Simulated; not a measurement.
MoPd: the effect of functional

Crystal: MoPd.

```xyz
2
Lattice="1.3784 0.7958 4.6136 -1.3784 0.7958 4.6136 0.0000 -1.5916 4.6136" Properties=species:S:1:pos:R:3 pbc="T T T"
Pd    0.0000    0.0000    6.9204
Mo    0.0000    0.0000    0.0000
```

The cell comes from a database or a generator and needn't be the stable form of this composition.

The cell isn't the ideal one: volume scaled by 0.98.

Alike in all runs:

| Item | Value |
| --- | --- |
| Program | unnamed code |
| Task | single point |
| Potentials or basis | all-electron LAPW, scalar-relativistic |
| Basis error allowed | 0.001 eV/atom |
| k mesh | 11 × 11 × 11 |
| Occupations | fermi-dirac, width 0.05 eV |
| Spin | no spin polarisation |

**Question.** One run gave: pressure -5.7 GPa. Which functional did it use?
A. r2SCAN
B. LDA
C. PBEsol

**Answer.** C.

| functional | cutoff | pressure (GPa) |
| --- | --- | --- |
| LDA | 265 eV (chosen from the basis error) | -10.8 |
| PBEsol | 266 eV (chosen from the basis error) | -5.7 |
| r2SCAN | 266 eV (chosen from the basis error) | -1.1 |

Wall-clock times with 2 atoms in the input: LDA single point, 73 s; PBEsol single point, 75 s; r2SCAN single point, 77 s. They ran on one thread of Arm Neoverse V1. Each time covers all that its run computed. The hosts were shared, and the program was a development build.
